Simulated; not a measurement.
# Fe3Si (Fm-3m): from the listed cell to zero pressure, part 2 of 2

Aim: the volume at which the pressure of Fe3Si (Fm-3m) vanishes.

DFT PBE, scalar-relativistic, plane waves, PAW.

**4. A new volume, run 3**

File input.yaml:

```yaml
crystal:
  lattice:
    - [0.0, 2.8009630989, 2.8009630989]
    - [2.8009630989, 0.0, 2.8009630989]
    - [2.8009630989, 2.8009630989, 0.0]
  atoms:
    - { symbol: Fe, position: [0.5, 0.5, 0.5], spin: 2.76 }
    - { symbol: Fe, position: [0.25, 0.25, 0.25], spin: 1.43 }
    - { symbol: Fe, position: [0.75, 0.75, 0.75], spin: 1.43 }
    - { symbol: Si, position: [0.0, 0.0, 0.0] }
basis:
  ecutwfc: 420
  ecutrho_ratio: 4
kpoints:
  mp_grid: { grid: [12, 12, 12] }
hamiltonian:
  xc: pbe
scf:
  occupations: { method: gaussian, width: 0.05 }
output:
  forces: true
  stress: true
  eigenvalues: true
  populations: true
magnetization:
  spin_polarized: true
```

Started as:

```sh
$ dft run input.yaml --threads 2 --pin off --max-ram 5120MiB --backend cpu --events-out ev --progress --plain --runs-dir out
```

Standard output:

```text
Warning: RAYON_NUM_THREADS=2 ignored (pool sized by the plan → 2); use --threads N
Engine: dft, x86_64-unknown-linux-gnu
Pseudopotentials: kind: paw
Pseudopotential: Fe, paw, valence charge 16, recommended cutoff 420 eV (normal), Fe.paw
Pseudopotential: Si, paw, valence charge 4, recommended cutoff 420 eV (normal), Si.paw
Functional definition: PBE
  parameter kappa = 0.804
  parameter beta = 0.06672455060314922
  exchange = pbe_x(kappa = kappa, mu = beta*pi^2/3)
  correlation = pbe_c(beta = beta)
Crystal: 4 atoms, lattice volume = 43.949 Å³
Basis set: ecut = 420 eV, 869 PW (Γ), exchange–correlation on 54×54×54 points (8 copies of the dense FFT grid, shifted against one another)
Bands: 35, of which v1, the nominal top of the filled ones, is band 26 counted from 1 (25 counted from 0)
Symmetry: 48 space group operations
Space group: Fm-3m (ITA 225), of the structure as read, at distance tolerance 3.5e-5 Å
Magnetic group: BNS 225.116 (UNI 1618), of the structure as read, at distance tolerance 3.5e-5 Å
k-points: 72 of 1728
Non-local potential: Fe, projectors of the file, l = 0: 3, l = 1: 2, l = 2: 3, l = 3: 1
Non-local potential: Si, projectors of the file, l = 0: 2, l = 1: 2, l = 2: 2
PAW form: soft (Blöchl's): semilocal exchange-correlation on the pseudo side does not see the compensation charge
PAW one-centre angular grid: Fe, 590 points (default); XC on 64 Gauss nodes
PAW one-centre angular grid: Si, 110 points (default); XC on 64 Gauss nodes
Initial density: superposition of atomic densities (chi_scale 0.1, normalization cell)
Starting moments: Σ|m| = 5.62 μB on 3 of 4 sites
Initial wavefunctions: pseudopotential atomic-orbital guess
Functional: x = pbe(κ = 0.804, μ = 0.2195149727645171), c = pbe(β = 0.06672455060314922)
SCF iter   1: F=—  HF=-14076.992251 eV  |F-HF|=—  |Δ(HF+E_count)|=         —  Δρ=7.85e-2 (↑7.85e-2 ↓5.42e-2)  dr2=3.69e0  dr2_m=4.91e-1  M=4.346 μB ∫|m|=4.502 μB  β_m=0.30  ethr=3.10e-3  ⟨swp⟩=5.5  Hψ=17770  notcnv=0
Mixer restart at iter 1: flushing history
preconditioner: auto → Kerker (q_TF=auto, 2.806 Å⁻¹)  [metal: Δε(μ)=0.002 eV  Ē_g=6.896 eV  σ=0.050 eV  W_gap=0.03  n_scr=14 (ndim 8)  ℏωp=29.6 eV  f_vac=0.000  D(μ)=5.75/eV (n_scr^D=64)]
spin=Collinear: Kerker preconditioning applied to the charge; magnetization (m = ρ↑ − ρ↓) channel mixes plain (no charge-response kernel on spin).
SCF iter   2: F=—  HF=-14075.856838 eV  |F-HF|=—  |Δ(HF+E_count)|=    1.14e0  Δρ=3.52e-2 (↑1.26e-2 ↓3.52e-2)  dr2=3.66e-1  dr2_m=1.58e-1  M=5.016 μB ∫|m|=5.252 μB  β_m=0.33  ethr=3.10e-3  ⟨swp⟩=2.3  Hψ=8688  notcnv=0  defer=347
SCF iter   3: F=—  HF=-14076.882550 eV  |F-HF|=—  |Δ(HF+E_count)|=    1.03e0  Δρ=2.14e-2 (↑1.92e-2 ↓2.14e-2)  dr2=1.99e-1  dr2_m=1.20e-1  M=5.090 μB ∫|m|=5.381 μB  β_m=0.67  ethr=7.03e-4  ⟨swp⟩=2.0  Hψ=5985  notcnv=0  defer=347
SCF iter   4: F=—  HF=-14078.466502 eV  |F-HF|=—  |Δ(HF+E_count)|=    1.58e0  Δρ=1.46e-2 (↑1.46e-2 ↓5.55e-3)  dr2=1.88e-1  dr2_m=1.79e-2  M=5.029 μB ∫|m|=5.426 μB  β_m=0.83  ethr=3.82e-4  ⟨swp⟩=3.0  Hψ=9443  notcnv=0  defer=345
SCF iter   5: F=—  HF=-14078.545590 eV  |F-HF|=—  |Δ(HF+E_count)|=         —  Δρ=1.03e-2 (↑1.03e-2 ↓7.13e-3)  dr2=7.82e-2  dr2_m=8.66e-3  M=5.023 μB ∫|m|=5.447 μB  β_m=0.83  ethr=3.61e-4  ⟨swp⟩=3.3  Hψ=9522  notcnv=0  defer=347
Mixer restart at iter 5: flushing history
SCF iter   6: F=—  HF=-14078.551378 eV  |F-HF|=—  |Δ(HF+E_count)|=   5.79e-3  Δρ=1.21e-2 (↑1.21e-2 ↓7.13e-3)  dr2=1.03e-1  dr2_m=3.33e-3  M=4.960 μB ∫|m|=5.389 μB  β_m=0.56  ethr=1.50e-4  ⟨swp⟩=3.0  Hψ=10464  notcnv=0  defer=349
SCF iter   7: F=—  HF=-14078.530578 eV  |F-HF|=—  |Δ(HF+E_count)|=   2.08e-2  Δρ=1.80e-3 (↑1.02e-3 ↓1.80e-3)  dr2=1.71e-3  dr2_m=2.35e-4  M=4.998 μB ∫|m|=5.426 μB  β_m=0.81  ethr=1.50e-4  ⟨swp⟩=2.6  Hψ=10231  notcnv=0  defer=350
SCF iter   8: F=—  HF=-14078.531471 eV  |F-HF|=—  |Δ(HF+E_count)|=   8.94e-4  Δρ=1.27e-3 (↑1.27e-3 ↓4.99e-4)  dr2=7.56e-4  dr2_m=6.86e-5  M=5.006 μB ∫|m|=5.440 μB  β_m=0.66  ethr=3.29e-6  ⟨swp⟩=2.0  Hψ=9665  notcnv=0  defer=350
SCF iter   9: F=—  HF=-14078.531049 eV  |F-HF|=—  |Δ(HF+E_count)|=   4.22e-4  Δρ=3.32e-4 (↑3.32e-4 ↓2.86e-4)  dr2=1.62e-4  dr2_m=3.39e-7  M=5.005 μB ∫|m|=5.437 μB  β_m=0.73  ethr=1.45e-6  ⟨swp⟩=2.0  Hψ=8951  notcnv=0  defer=350
SCF iter  10: F=—  HF=-14078.531063 eV  |F-HF|=—  |Δ(HF+E_count)|=   1.41e-5  Δρ=1.08e-4 (↑7.82e-5 ↓1.08e-4)  dr2=1.23e-5  dr2_m=4.44e-7  M=5.005 μB ∫|m|=5.438 μB  β_m=0.82  ethr=3.12e-7  ⟨swp⟩=2.0  Hψ=6661  notcnv=0  defer=350
SCF iter  11: F=—  HF=-14078.531057 eV  |F-HF|=—  |Δ(HF+E_count)|=   6.11e-6  Δρ=4.99e-5 (↑4.99e-5 ↓2.64e-5)  dr2=1.58e-6  dr2_m=1.08e-7  M=5.005 μB ∫|m|=5.438 μB  β_m=0.91  ethr=2.36e-8  ⟨swp⟩=2.0  Hψ=6370  notcnv=0  defer=350
SCF iter  12: F=—  HF=-14078.531057 eV  |F-HF|=—  |Δ(HF+E_count)|=   3.92e-7  Δρ=2.63e-5 (↑1.18e-5 ↓2.63e-5)  dr2=4.31e-7  dr2_m=3.94e-8  M=5.005 μB ∫|m|=5.438 μB  β_m=0.96  ethr=3.04e-9  ⟨swp⟩=2.1  Hψ=6863  notcnv=0  defer=350
SCF iter  13: F=—  HF=-14078.531057 eV  |F-HF|=—  |Δ(HF+E_count)|=   6.00e-8  Δρ=1.47e-5 (↑7.76e-6 ↓1.47e-5)  dr2=1.40e-7  dr2_m=1.42e-8  M=5.005 μB ∫|m|=5.438 μB  β_m=0.98  ethr=8.29e-10  ⟨swp⟩=1.8  Hψ=5728  notcnv=0  defer=350
SCF iter  14: F=—  HF=-14078.531057 eV  |F-HF|=—  |Δ(HF+E_count)|=   1.08e-8  Δρ=3.72e-6 (↑3.72e-6 ↓3.37e-6)  dr2=1.89e-8  dr2_m=6.99e-11  M=5.005 μB ∫|m|=5.438 μB  β_m=0.98  ethr=2.69e-10  ⟨swp⟩=2.3  Hψ=8116  notcnv=0  defer=350
SCF iter  15: F=-14078.531057 eV  HF=-14078.531057 eV  |F-HF|=9.09e-12  |Δ(HF+E_count)|=   2.20e-9  Δρ=2.33e-7 (↑1.45e-7 ↓2.33e-7)  dr2=2.40e-11  dr2_m=8.53e-12  M=5.005 μB ∫|m|=5.438 μB  ethr=3.63e-11  ⟨swp⟩=6.9  Hψ=17091  notcnv=0
SCF 1 converged in 15 iterations: F = -14078.531057 eV  dr2 = 2.40e-11
SCF converged after 15 iterations
Magnetization: 5.0052 μB (28.5026 up, 23.4974 down)
Absolute magnetization: 5.4388 μB (∫|ρ↑−ρ↓|, with the PAW one-centre terms)
Spin contamination: 0.0838 ħ² per cell (⟨S²⟩ above its minimum at these occupations)
Per-site moments (μB) at R_I (Å): [(2.5272894859966537, 1.0006033944679513), (1.319092139406594, 1.0006033944679513), (1.3190921394065933, 1.0006033944679513), (-0.06074704921602392, 1.0006033944679513)]
Free energy (F): -14078.531057 eV
Harris-Foulkes:  -14078.531057 eV  (|F-HF|=9.09e-12)
Internal energy: -14078.528177 eV  (E = F + TS)
E sigma→0 (E₀):  -14078.529617 eV
Entropy (-TS):   -0.002879 eV (-0.720 meV/atom)
Fermi energy:    18.204411 eV
--- Per-component energies (eV) ---
  E_band       = -610.582604
  E_kinetic    = 1105.557547
  E_local      = -7015.579235  (includes V_loc(G=0)·N_el)
  E_nonlocal   = 676.630121
  E_hartree    = 3014.462227
  E_xc         = -413.217962
  E_vxc        = -508.162199  (∫ρ·V_xc dr)
  E_paw        = -4610.910067  (= ΣΔE_a)
  E_vpaw       = -897.956284  (= ΣTr[D̂ρ^β])
  E_aug_tail   = 0.002630  (compensation charges beyond the density's cutoff)
  E_ewald      = -6835.473437
  E_smearing   = -0.002879  (= −TS)
  E_closure    = -0.000000  (closes the sum)
  Σ components = -14078.531057   (vs F -14078.531057, Δ=0.00e0)
--- Forces (eV/Å), atoms counted from 1 ---
  atom   1  Fe     0.00000000    -0.00000000     0.00000000
  atom   2  Fe    -0.00000000     0.00000000    -0.00000000
  atom   3  Fe    -0.00000000     0.00000000    -0.00000000
  atom   4  Si    -0.00000000     0.00000000     0.00000000
  max |Σ_I F_I| component: 3.70e-17 eV/Å
--- Stress (GPa, compression-positive) ---
       -0.010512       0.000000      -0.000000
       -0.000000      -0.010512      -0.000000
       -0.000000       0.000000      -0.010512
  P = ⅓ Tr σ = -0.0105 GPa (-0.105 kbar)
--- Band table (eV; the first three rows and the last of 144) ---
  k-point 0 ↑: bands = ["-70.4182", "-69.1867", "-69.1697", "-36.4800", "-36.4800", "-36.4800", "-35.2942", "-35.2942", "-35.2942", "-35.2192", "-35.2192", "-35.2192", "6.6046", "13.5951", "13.5951", "13.8650", "13.8650", "13.8650", "14.9609", "14.9609", "14.9609", "16.9814", "16.9814", "17.5572", "17.5572", "17.5572", "17.9600", "17.9600", "21.9443", "22.4651", "22.4651", "22.4651", "23.6828", "23.6828", "23.6828"]
  k-point 1 ↑: bands = ["-70.4181", "-69.1865", "-69.1700", "-36.4804", "-36.4804", "-36.4801", "-35.2928", "-35.2928", "-35.2919", "-35.2219", "-35.2203", "-35.2203", "6.7023", "13.4919", "13.4919", "13.7622", "14.0403", "14.0403", "14.9380", "14.9543", "14.9543", "16.9698", "16.9698", "17.4417", "17.4806", "17.4806", "17.9642", "17.9642", "21.5574", "22.3648", "22.3648", "22.5368", "23.7174", "23.7808", "23.7808"]
  k-point 2 ↑: bands = ["-70.4177", "-69.1859", "-69.1710", "-36.4814", "-36.4814", "-36.4801", "-35.2888", "-35.2888", "-35.2855", "-35.2291", "-35.2234", "-35.2234", "6.9898", "13.3807", "13.3807", "13.4646", "14.3507", "14.3507", "14.8424", "14.9457", "14.9457", "16.9314", "16.9314", "17.1964", "17.3028", "17.3028", "17.9412", "17.9412", "20.7376", "22.1779", "22.1779", "22.3179", "23.8444", "23.8444", "24.3297"]
  k-point 71 ↓: bands = ["-67.6207", "-67.6207", "-67.4278", "-33.8909", "-33.8103", "-33.8103", "-33.7913", "-33.6990", "-33.6989", "-33.4892", "-33.4892", "-33.4544", "9.6054", "12.7657", "12.7657", "13.8155", "15.3976", "16.3564", "16.3564", "16.5870", "17.1914", "17.1914", "17.4931", "18.0739", "19.0583", "19.0583", "19.1952", "19.2500", "19.8955", "19.9180", "19.9180", "24.9913", "25.8680", "26.3515", "26.3515"]
--- Löwdin populations: 4 sites ---
  site symbol       q [e]    m [muB]
     0     Fe     15.5143     2.5828
     1     Fe     15.7399     1.3496
     2     Fe     15.7399     1.3496
     3     Si      4.3899    -0.1607
  spilling = 0.011847 (of n_electrons = 52.000000)
```

Wall time 29 s (2 threads of Intel Xeon at 2.50GHz (Skylake/Cascade Lake), shared host); peak memory 0.55 GiB.

This gives: volume 10.987 Å³/atom, pressure -0.01 GPa, a metal on this mesh, moments in the atoms' spheres Fe 2.53, 1.32; Si -0.06 μB.

**5. The runs together**

| run | functional | volume (Å³/atom) | pressure (GPa) | energy from the first of its functional (meV/atom) | k mesh |
| --- | --- | --- | --- | --- | --- |
| 1 | PBE | 11.303 | -5.87 | 0.0 | 12×12×12 |
| 2 | PBE | 10.861 | 2.63 | -5.0 | 12×12×12 |
| 3 | PBE | 10.987 | -0.01 | -6.1 | 12×12×12 |

**6. What came out**

This closing draws on all 2 parts. Changes of volume or cell count from the first structure of part 1.

| quantity | value |
| --- | --- |
| volume | 10.987 Å³/atom |
| pressure | -0.01 GPa |
| conventional cell | a = 5.602 Å, b = 5.602 Å, c = 5.602 Å, α = 90.00°, β = 90.00°, γ = 90.00° |
| gap on the mesh | none (metal) |
| moments in the spheres | Fe 2.53, 1.32; Si -0.06 μB |

**Reading.** The volume went from 11.30 to 10.99 Å³/atom (-2.8 %), where 0.01 GPa is left. Only the order of the starting moments is followed; others weren't tried in this session.
